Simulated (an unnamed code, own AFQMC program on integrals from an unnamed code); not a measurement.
**CH₂Ge (singlet): quantum Monte Carlo beside coupled cluster, cc-pVDZ**

Aim: compute CH₂Ge (singlet) with auxiliary-field quantum Monte Carlo on the same integrals as coupled cluster, and set the energies side by side.

Computed with the unnamed code, Gaussian basis, and an in-house AFQMC program on its integrals; all values are calculated. Level: cc-pVDZ, frozen cores.

Plan: PBE (unrestricted); r2SCAN (unrestricted); PBE0 (unrestricted); B3LYP (unrestricted); wB97M-V (unrestricted); B2PLYP (unrestricted); CCSD(T) on RHF; CCSDT(Q) on RHF; Phaseless AFQMC, CISD trial on RHF; Phaseless AFQMC, single-determinant trial on RHF; Free-projection AFQMC, CISD trial on RHF; Phaseless AFQMC, CISD trial on RHF; UHF; CCSD(T) on UHF; CCSDT(Q) on UHF; Phaseless AFQMC, CISD trial on UHF; Phaseless AFQMC, single-determinant trial on UHF; Free-projection AFQMC, CISD trial on UHF; Phaseless AFQMC, CISD trial on UHF.

## (1) The geometry

The geometry is a PBE0/def2-TZVP stationary point (not a proven minimum). No spin-orbit coupling is included. The filled d shell of Ge may be among the frozen orbitals whatever the setting's name suggests; the logs give the count.

4 atoms, charge 0, spin multiplicity 1.

Atoms are counted from 1 here; the program's logs count them from 0.

Bond lengths: Ge1–C2 1.701 Å, Ge1–H3 1.526 Å, C2–H4 1.081 Å. Angles: C2–Ge1–H3 129.6°, Ge1–C2–H4 146.3°.

## (2) PBE (unrestricted)

Input file in.yaml:

```yaml
crystal:
  periodic: [false, false, false]
  atoms:
    - {symbol: Ge, position_ang: [0.000000, -0.042396, 0.251137]}
    - {symbol: C, position_ang: [0.000000, 0.196479, -1.432580]}
    - {symbol: H, position_ang: [0.000000, 0.984283, 1.379496]}
    - {symbol: H, position_ang: [0.000000, -0.270164, -2.407607]}
basis:
  gaussian: {orbitals: cc-pVDZ}
magnetization: {spin_polarized: true, initial_magnetization: 0}
hamiltonian: {xc: {name: PBE}}
output: {orbitals: {seedname: orbitals}}
```

The run is started by

```bash
> dft run in.yaml --threads 1 --pin off --events-out ev --progress --plain --max-ram 1843MiB
```

Standard output:

```text
Functional definition: PBE
  name "PBE"
  cite "Perdew, Burke & Ernzerhof, Phys. Rev. Lett. 77, 3865 (1996) doi:10.1103/PhysRevLett.77.3865"
  parent pbe
  parameter kappa = 0.804
  parameter beta = 0.06672455060314922
  exchange = pbe_x(kappa = kappa, mu = beta*pi^2/3)
  correlation = pbe_c(beta = beta)
671 factors; their error is unknown
mean field evaluation 1: about -57555.8036 eV, gradient 5.4e1 eV
mean field evaluation 2: about -57475.0012 eV, gradient 9.9e1 eV
mean field evaluation 4: about -57571.9100 eV, gradient 1.2e1 eV
mean field evaluation 8: about -57573.0288 eV, gradient 1.2e-1 eV
mean field evaluation 16: about -57573.0194 eV, gradient 1.7e-5 eV
mean field -57573.01938884 eV, -2115.7694381459 hartree, gradient 1.7e-5 eV, S^2 0.000000; 2 other end points of the search recorded, 0 dependent functions left out
reference -57573.01941415 eV, -2115.7694390757 hartree; 20, 20 occupied and 31, 31 virtual orbitals, 671 factors
Total energy: -57573.01941415 eV, -2115.7694390757 hartree
```

It took 1.3 s on 1 thread of Arm Neoverse V2, shared host.

From the report: ⟨S²⟩ of the determinant 0.000 (pure singlet: 0.00).

## (3) r2SCAN (unrestricted)

in.yaml: that of step 2 with these lines changed.

```diff
@@ -10,3 +10,2 @@
 magnetization: {spin_polarized: true, initial_magnetization: 0}
-hamiltonian: {xc: {name: PBE}}
-output: {orbitals: {seedname: orbitals}}
+hamiltonian: {xc: {name: r2SCAN}}
```

Same command.

Standard output (excerpt; [...] marks lines left out):

```text
Functional definition: r2SCAN
  name "r2SCAN"
  cite "Furness, Kaplan, Ning, Perdew & Sun, J. Phys. Chem. Lett. 11, 8208 (2020) doi:10.1021/acs.jpclett.0c02405"
  cite "Furness, Kaplan, Ning, Perdew & Sun, J. Phys. Chem. Lett. 11, 9248 (2020) doi:10.1021/acs.jpclett.0c03077"
  parent r2scan
[...]
671 factors; their error is unknown
[...]
mean field -57581.94228855 eV, -2116.0973486620 hartree, gradient 5.9e-6 eV, S^2 0.066312; 6 other end points of the search recorded, 0 dependent functions left out
reference -57581.94229717 eV, -2116.0973489787 hartree; 20, 20 occupied and 31, 31 virtual orbitals, 671 factors
Total energy: -57581.94229717 eV, -2116.0973489787 hartree
```

Wall time 12 s (1 thread of Arm Neoverse V2, shared host).

From the report: ⟨S²⟩ of the determinant 0.066 (pure singlet: 0.00).

## (4) PBE0 (unrestricted)

in.yaml: that of step 3 with these lines changed.

```diff
@@ -10,2 +10,3 @@
 magnetization: {spin_polarized: true, initial_magnetization: 0}
-hamiltonian: {xc: {name: r2SCAN}}
+hamiltonian: {xc: {name: PBE0}}
+output: {orbitals: {seedname: orbitals}}
```

Launched as before.

Standard output (excerpt; [...] marks lines left out):

```text
Functional definition: PBE0
  name "PBE0"
  cite "Adamo & Barone, J. Chem. Phys. 110, 6158 (1999) doi:10.1063/1.478522"
  cite "Perdew, Burke & Ernzerhof, Phys. Rev. Lett. 77, 3865 (1996) doi:10.1103/PhysRevLett.77.3865"
  parent pbe
[...]
548 factors; integrals over basis functions are off by at most 1.1e-3 eV
[...]
mean field -57574.31846511 eV, -2115.8171783182 hartree, gradient 7.1e-6 eV, S^2 0.068213; 6 other end points of the search recorded, 0 dependent functions left out
reference -57574.31848455 eV, -2115.8171790326 hartree; 20, 20 occupied and 31, 31 virtual orbitals, 548 factors
Total energy: -57574.31848455 eV, -2115.8171790326 hartree
```

Run time: 4.7 s. Hardware: 1 thread of Arm Neoverse V2, shared host.

From the report: ⟨S²⟩ of the determinant 0.068 (pure singlet: 0.00).

## (5) B3LYP (unrestricted)

in.yaml: that of step 4 with these lines changed.

```diff
@@ -10,3 +10,2 @@
 magnetization: {spin_polarized: true, initial_magnetization: 0}
-hamiltonian: {xc: {name: PBE0}}
-output: {orbitals: {seedname: orbitals}}
+hamiltonian: {xc: {name: B3LYP}}
```

Same command.

Standard output (excerpt; [...] marks lines left out):

```text
Functional definition: B3LYP
  name "B3LYP"
  cite "Stephens, Devlin, Chabalowski & Frisch, J. Phys. Chem. 98, 11623 (1994) doi:10.1021/j100096a001"
  cite "Becke, Phys. Rev. A 38, 3098 (1988) doi:10.1103/PhysRevA.38.3098"
  cite "Lee, Yang & Parr, Phys. Rev. B 37, 785 (1988) doi:10.1103/PhysRevB.37.785"
  cite "Vosko, Wilk & Nusair, Can. J. Phys. 58, 1200 (1980) doi:10.1139/p80-159"
[...]
548 factors; integrals over basis functions are off by at most 1.1e-3 eV
[...]
mean field -57584.24010206 eV, -2116.1817917508 hartree, gradient 2.6e-6 eV, S^2 0.000000; 2 other end points of the search recorded, 0 dependent functions left out
reference -57584.24028427 eV, -2116.1817984469 hartree; 20, 20 occupied and 31, 31 virtual orbitals, 548 factors
Total energy: -57584.24028427 eV, -2116.1817984469 hartree
```

Run time: 2.4 s. Hardware: 1 thread of Arm Neoverse V2, shared host.

From the report: ⟨S²⟩ of the determinant 0.000 (pure singlet: 0.00).

## (6) wB97M-V (unrestricted)

in.yaml: that of step 5 with these lines changed.

```diff
@@ -10,2 +10,3 @@
 magnetization: {spin_polarized: true, initial_magnetization: 0}
-hamiltonian: {xc: {name: B3LYP}}
+hamiltonian: {xc: {name: wB97M-V}}
+output: {orbitals: {seedname: orbitals}}
```

Same command.

Standard output (excerpt; [...] marks lines left out):

```text
Functional definition: wB97M-V
  name "wB97M-V"
  cite "Mardirossian & Head-Gordon, J. Chem. Phys. 144, 214110 (2016) doi:10.1063/1.4952647"
  cite "Becke, J. Chem. Phys. 107, 8554 (1997) doi:10.1063/1.475007"
  cite "Vydrov & Van Voorhis, J. Chem. Phys. 133, 244103 (2010) doi:10.1063/1.3521275"
  # Of w^i u^j: cxij and so on, Table III.
[...]
  gx(w, u) = 1 - cx + cx01*u + cx10*w
  gss(w, u) = css00 + css04*u^4 + css10*w + css20*w^2 + css43*w^4*u^3
  gos(w, u) = cos00 + cos10*w + (cos20 + cos21*u)*w^2 + (cos60 + cos61*u)*w^6
[...]
      + integral(e_c_pw_mod_opposite_spin*gos(b97_w_opposite, b97_u_opposite)) + vv10(b, c)
548 factors; integrals over basis functions are off by at most 1.1e-3 eV
161 factors; integrals over basis functions are off by at most 5.0e-6 eV
[...]
mean field -57579.01740947 eV, -2115.9898613382 hartree, gradient 6.5e-6 eV, S^2 0.000000; 2 other end points of the search recorded, 0 dependent functions left out
reference -57579.01744092 eV, -2115.9898624939 hartree; 20, 20 occupied and 31, 31 virtual orbitals, 548 factors
Total energy: -57579.01744092 eV, -2115.9898624939 hartree
```

Run time: 11 s. Hardware: 1 thread of Arm Neoverse V2, shared host.

From the report: ⟨S²⟩ of the determinant 0.000 (pure singlet: 0.00).

## (7) B2PLYP (unrestricted)

in.yaml: that of step 6 with these lines changed.

```diff
@@ -10,3 +10,3 @@
 magnetization: {spin_polarized: true, initial_magnetization: 0}
-hamiltonian: {xc: {name: wB97M-V}}
-output: {orbitals: {seedname: orbitals}}
+hamiltonian: {xc: {name: B2PLYP}}
+correlation: {electrons: outside_noble_gas}
```

Same command.

Standard output (excerpt; [...] marks lines left out):

```text
Functional definition: B2PLYP
  name "B2PLYP"
  cite "Grimme, J. Chem. Phys. 124, 034108 (2006) doi:10.1063/1.2148954"
  cite "Becke, Phys. Rev. A 38, 3098 (1988) doi:10.1103/PhysRevA.38.3098"
  cite "Lee, Yang & Parr, Phys. Rev. B 37, 785 (1988) doi:10.1103/PhysRevB.37.785"
[...]
548 factors; integrals over basis functions are off by at most 1.1e-3 eV
[...]
mean field -57568.22481531 eV, -2115.5932408182 hartree, gradient 1.9e-6 eV, S^2 0.516901; 10 other end points of the search recorded, 0 dependent functions left out
15 core orbitals not correlated: weight in the atoms' cores, before any rotation towards them, 0.997 or more for the frozen orbitals, at most 0.002 for the correlated occupied ones
reference -57568.22493430 eV, -2115.5932451912 hartree; 5, 5 occupied and 31, 31 virtual orbitals, 548 factors
second order -7.29992743 eV of doubles, -0.00000000 eV of singles
Total energy: -57570.19591471 eV, -2115.6656773852 hartree
```

It took 9 s on 1 thread of Arm Neoverse V2, shared host.

From the report: ⟨S²⟩ of the determinant 0.517 (pure singlet: 0.00). The determinant is far from a pure spin state, so its energy mixes those of several spin states (harmless only where they are near-degenerate, as at dissociation).

## (8) CCSD(T) on RHF

in.yaml: that of step 7 with these lines changed.

```diff
@@ -9,4 +9,3 @@
   gaussian: {orbitals: cc-pVDZ}
-magnetization: {spin_polarized: true, initial_magnetization: 0}
-hamiltonian: {xc: {name: B2PLYP}}
-correlation: {electrons: outside_noble_gas}
+magnetization: {spin_polarized: false}
+correlation: {method: ccsd_t, electrons: outside_noble_gas, hamiltonian_folder: ham}
```

The command is unchanged.

Standard output (excerpt; [...] marks lines left out):

```text
Functional definition: HF
  name "HF"
  cite "Fock, Z. Phys. 61, 126 (1930) doi:10.1007/BF01340294"
  parent pbe
[...]
548 factors; integrals over basis functions are off by at most 1.1e-3 eV
[...]
mean field -57530.38024832 eV, -2114.2024786334 hartree, gradient 3.2e-6 eV, S^2 0.000000; 0 other end points of the search recorded, 0 dependent functions left out; unrestricted orbitals would lower it
15 core orbitals not correlated: weight in the atoms' cores, before any rotation towards them, 0.998 or more for the frozen orbitals, at most 0.001 for the correlated occupied ones
reference -57530.38024832 eV, -2114.2024786334 hartree; 5, 5 occupied and 31, 31 virtual orbitals, 548 factors
second order -6.31627376 eV of doubles, -0.00000000 eV of singles
cycle   1  -6.46245114 eV  change   -1.5e-1 eV  update   1.4e-1
[...]
cycle  11  -7.06326210 eV  change   -8.7e-6 eV  update   9.1e-6
perturbative correction -0.43774486 eV, -0.0160868268 hartree
Total energy: -57537.88125527 eV, -2114.4781355547 hartree
```

Wall time 0.81 s (1 thread of Arm Neoverse V2, shared host).

From the report: correlation -7.5010 eV; T1 0.053; largest double amplitude 0.18.

This run also writes the integrals to the folder ham.

## (9) CCSDT(Q) on RHF

in.yaml: that of step 8 with these lines changed.

```diff
@@ -10,2 +10,2 @@
 magnetization: {spin_polarized: false}
-correlation: {method: ccsd_t, electrons: outside_noble_gas, hamiltonian_folder: ham}
+correlation: {method: ccsdt_q, electrons: outside_noble_gas}
```

Launched as before.

Standard output (excerpt; [...] marks lines left out):

```text
Functional definition: HF
  name "HF"
  cite "Fock, Z. Phys. 61, 126 (1930) doi:10.1007/BF01340294"
  parent pbe
[...]
977 factors; integrals over basis functions are off by at most 1.8e-7 eV
[...]
mean field -57530.38040449 eV, -2114.2024843726 hartree, gradient 6.1e-6 eV, S^2 0.000000; 0 other end points of the search recorded, 0 dependent functions left out; unrestricted orbitals would lower it
15 core orbitals not correlated: weight in the atoms' cores, before any rotation towards them, 0.998 or more for the frozen orbitals, at most 0.001 for the correlated occupied ones
reference -57530.38040449 eV, -2114.2024843726 hartree; 5, 5 occupied and 31, 31 virtual orbitals, 977 factors
second order -6.31630255 eV of doubles, -0.00000000 eV of singles
cycle   1  -6.46245742 eV  change   -1.5e-1 eV  update   1.5e-1
[...]
cycle  19  -7.51125026 eV  change    8.4e-8 eV  update   2.1e-7
perturbative correction -0.05737473 eV, -0.0021084824 hartree
Total energy: -57537.94902948 eV, -2114.4806262106 hartree
```

Run time: 4 s. Hardware: 1 thread of Arm Neoverse V2, shared host.

From the report: correlation -7.5686 eV; T1 0.054; largest double amplitude 0.22.

## (10) Phaseless AFQMC, CISD trial on RHF

It reads the integrals that the CCSD(T) run on this determinant wrote.

The run is started by

```bash
> afqmc ham --method phaseless --trial cisd --walkers 70 --populations 1 --least-time 40 --time-step 0.005 --steps-per-block 50 --equilibration-blocks 28 --max-blocks 300 --target-error 0.00038 --factor-cut 1e-05 --seed 7944 --release-times 0.24,0.51,0.99,1.62,2.4 --release-step 0.03 --release-every 4 --taylor-order 6
```

Standard output:

```text
orbitals 36  electrons 5 5  factors 289 of 548
reference energy -2114.20247863 Eh
CCSD correlation -0.25956976 Eh in 13 cycles, weight of the determinant in the CISD state 0.7952
energy of the start -2114.462048 Eh
 block  time / (1/Eh)  mean weight  energy / Eh
     1     0.250  1.0011  -2114.457850
     2     0.500  0.9990  -2114.458634
     3     0.750  1.0006  -2114.465345
     4     1.000  1.0019  -2114.467662
     5     1.250  1.0000  -2114.463547
     6     1.500  0.9998  -2114.472177
     7     1.750  1.0008  -2114.470406
     8     2.000  0.9983  -2114.468222
     9     2.250  0.9979  -2114.466163
    10     2.500  1.0008  -2114.477689
    17     4.250  1.0015  -2114.473982
    25     6.250  1.0016  -2114.467941
    33     8.250  0.9998  -2114.467500
    41    10.250  1.0008  -2114.486936
    49    12.250  1.0001  -2114.472627
    57    14.250  0.9993  -2114.472898
    65    16.250  0.9997  -2114.477118
    73    18.250  0.9992  -2114.485008
    81    20.250  0.9977  -2114.473124
    89    22.250  0.9980  -2114.479888
    97    24.250  1.0000  -2114.476415
   105    26.250  1.0012  -2114.477109
   113    28.250  0.9977  -2114.459156
   121    30.250  0.9992  -2114.479412
   129    32.250  1.0009  -2114.466491
   137    34.250  0.9967  -2114.476351
   145    36.250  1.0013  -2114.469520
   153    38.250  1.0008  -2114.467133
   161    40.250  1.0015  -2114.473313
   169    42.250  1.0012  -2114.481678
   177    44.250  0.9995  -2114.468941
   185    46.250  0.9983  -2114.477779
   193    48.250  1.0001  -2114.496762
   201    50.250  1.0004  -2114.476898
   209    52.250  1.0011  -2114.475950
   217    54.250  1.0006  -2114.470339
   225    56.250  1.0007  -2114.472690
   233    58.250  1.0007  -2114.480539
   241    60.250  0.9996  -2114.481669
   249    62.250  0.9991  -2114.473678
   257    64.250  1.0007  -2114.469222
   265    66.250  1.0001  -2114.486567
   273    68.250  0.9992  -2114.542782
   281    70.250  1.0015  -2114.470754
   289    72.250  1.0004  -2114.490941
   297    74.250  1.0005  -2114.464839
   305    76.250  0.9976  -2114.505215
   313    78.250  1.0013  -2114.484935
   321    80.250  0.9997  -2114.473131
blocks merged  error / Eh  count
     1  0.000534  300
     2  0.000670  150
     4  0.000812  75
     8  0.000935  37
    16  0.000989  18
    32  0.001090  9
released: time / (1/Eh)  energy / Eh  error  mean overlap
  0.24  -2114.477535  0.000874  0.9977
  0.51  -2114.477880  0.000776  0.9948
  0.99  -2114.479375  0.001006  0.9878
  1.62  -2114.478805  0.000863  0.9980
  2.40  -2114.480350  0.001240  0.9875
energy -2114.476975 +/- 0.000989 Eh
```

Energy -57537.8497 ± 0.0269 eV. Caveats: constraint bias not in the error; error above the target.

## (11) Phaseless AFQMC, single-determinant trial on RHF

It reads the integrals that the CCSD(T) run on this determinant wrote.

The run is started by

```bash
> afqmc ham --method phaseless --trial hf --walkers 140 --populations 1 --least-time 40 --time-step 0.005 --steps-per-block 20 --equilibration-blocks 112 --max-blocks 600 --target-error 0.00114 --factor-cut 1e-05 --seed 5199 --taylor-order 6
```

Standard output:

```text
orbitals 36  electrons 5 5  factors 289 of 548
reference energy -2114.20247863 Eh
CCSD correlation -0.25956976 Eh in 13 cycles, weight of the determinant in the CISD state 0.7952
energy of the start -2114.202479 Eh
 block  time / (1/Eh)  mean weight  energy / Eh
     1     0.100  0.9993  -2114.245044
     2     0.200  0.9993  -2114.286466
     3     0.300  1.0002  -2114.315524
     4     0.400  1.0011  -2114.336235
     5     0.500  1.0006  -2114.361466
     6     0.600  1.0019  -2114.370312
     7     0.700  0.9993  -2114.374965
     8     0.800  0.9998  -2114.382758
     9     0.900  1.0019  -2114.388904
    10     1.000  1.0005  -2114.406172
    18     1.800  1.0010  -2114.476202
    35     3.500  0.9990  -2114.447362
    52     5.200  1.0004  -2114.500246
    69     6.900  0.9993  -2114.469954
    86     8.600  1.0003  -2114.437280
   103    10.300  0.9984  -2114.457504
   120    12.000  0.9991  -2114.476220
   137    13.700  1.0004  -2114.480383
   154    15.400  0.9993  -2114.539983
   171    17.100  0.9972  -2114.444730
   188    18.800  1.0012  -2114.464940
   205    20.500  0.9994  -2114.500202
   222    22.200  1.0005  -2114.459959
   239    23.900  0.9991  -2114.461263
   256    25.600  1.0006  -2114.594802
   273    27.300  0.9997  -2114.517974
   290    29.000  0.9995  -2114.459012
   307    30.700  0.9993  -2114.480754
   324    32.400  1.0029  -2114.485897
   341    34.100  0.9990  -2114.492142
   358    35.800  0.9990  -2114.468582
   375    37.500  1.0003  -2114.484351
   392    39.200  1.0006  -2114.471800
   409    40.900  1.0009  -2114.471827
   426    42.600  0.9997  -2114.519580
   443    44.300  1.0006  -2114.486760
   460    46.000  1.0007  -2114.472087
   477    47.700  0.9982  -2114.524229
   494    49.400  0.9997  -2114.469872
   511    51.100  1.0003  -2114.436366
   528    52.800  1.0008  -2114.462266
   545    54.500  0.9990  -2114.468582
   562    56.200  1.0019  -2114.500765
   579    57.900  1.0011  -2114.480879
   596    59.600  0.9991  -2114.442340
   613    61.300  0.9991  -2114.510331
   630    63.000  0.9994  -2114.461492
   647    64.700  0.9997  -2114.443031
   664    66.400  1.0001  -2114.472488
   681    68.100  1.0021  -2114.474455
   698    69.800  1.0005  -2114.444413
blocks merged  error / Eh  count
     1  0.001323  600
     2  0.001786  300
     4  0.002349  150
     8  0.002923  75
    16  0.003770  37
    32  0.003852  18
    64  0.004167  9
energy -2114.476664 +/- 0.003852 Eh
```

Energy -57537.8412 ± 0.1048 eV. The run doesn't count as converged. Caveats: constraint bias not in the error; error above the target.

## (12) Free-projection AFQMC, CISD trial on RHF

It reads the integrals that the CCSD(T) run on this determinant wrote.

The run is started by

```bash
> afqmc ham --method free --trial cisd --walkers 70 --time-step 0.03 --max-blocks 80 --target-error 0.00038 --factor-cut 1e-05 --seed 2959 --times 0,0.21,0.42,0.81,1.2,1.8,2.4,3 --taylor-order 8
```

Standard output:

```text
orbitals 36  electrons 5 5  factors 289 of 548
reference energy -2114.20247863 Eh
CCSD correlation -0.25956976 Eh in 13 cycles, weight of the determinant in the CISD state 0.7952
repeat  energy at the last time / Eh  error
    10  -2114.474609  0.004333
    20  -2114.477582  0.002571
    30  -2114.479588  0.002028
    40  -2114.479887  0.001752
    50  -2114.479583  0.001468
    60  -2114.479251  0.001349
    70  -2114.479026  0.001211
    80  -2114.479622  0.001163
time / (1/Eh)  energy / Eh  error  mean overlap
  0.00  -2114.462500  0.000590  1.2650
  0.21  -2114.468620  0.000619  1.2759
  0.42  -2114.471916  0.000579  1.2743
  0.81  -2114.475159  0.000651  1.2909
  1.20  -2114.477094  0.000654  1.2976
  1.80  -2114.478231  0.000832  1.2969
  2.40  -2114.479139  0.000941  1.2921
  3.00  -2114.479622  0.001163  1.2998
energy -2114.479622 +/- 0.001163 Eh
```

Energy -57537.9217 ± 0.0316 eV. The run doesn't count as converged. Caveats: remainder of the start not in the error; error above the target.

(Continued in part 2 of 2.)
